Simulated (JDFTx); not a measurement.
## AlBW in JDFTx: the effect of dispersion

The system is AlBW.

```
Al B W
1.0
     1.60080   -6.95295    0.00000
     1.60080    6.95295    0.00000
     0.00000    0.00000    3.10200
Al B W
2 2 2
Direct
  0.69731 0.30326 0.24143
  0.30022 0.70046 0.75080
  0.54296 0.46964 0.25695
  0.46237 0.53641 0.75409
  0.07641 0.89570 0.76144
  0.92074 0.09454 0.23528
```

Alike in all runs:

| Item | Value |
| --- | --- |
| Program | JDFTx 1.7.0 (patched build) |
| Task | single point |
| Functional | PBE |
| Potentials or basis | PseudoDojo-SR-PBE-0.5-standard with smoothed tails |
| Cutoff | 1034 eV |
| Density cutoff | 8272 eV |
| k mesh | 4 × 4 × 4 |
| Occupations | fermi-dirac, width 0.05 eV |
| Spin | no spin polarisation |

Q: One run gave: pressure 6.0 GPa; largest force 1.08 eV/Å. Which dispersion did it use?
A. D3(BJ)
B. none
C. D2
D. D3

A: B.

```tsv
dispersion	pressure (GPa)	largest force (eV/Å)
none	6.0	1.08
D2	-2.6	0.97
D3	1.0	1.13
D3(BJ)	-0.6	1.08
```

Caveats: all runs use coarse meshes; forces of over 1 eV/Å show positions far from the minimum, so gaps and moduli don't describe the material at rest (some runs); pairwise dispersion overbinds metals, which lowers pressure and volume (some runs).

Wall time of the runs with 6 atoms in the input: PBE single point, 11 min; PBE+D2 single point, 11 min; PBE+D3 single point, 11 min; PBE+D3(BJ) single point, 11 min. They ran on one thread of Arm Neoverse V2. Launch command: `jdftx -c 1 -i AlBW.in -o AlBW.out`. The times give a sense of scale, and aren't a controlled comparison. The hosts were shared with other jobs, which can slow a run.
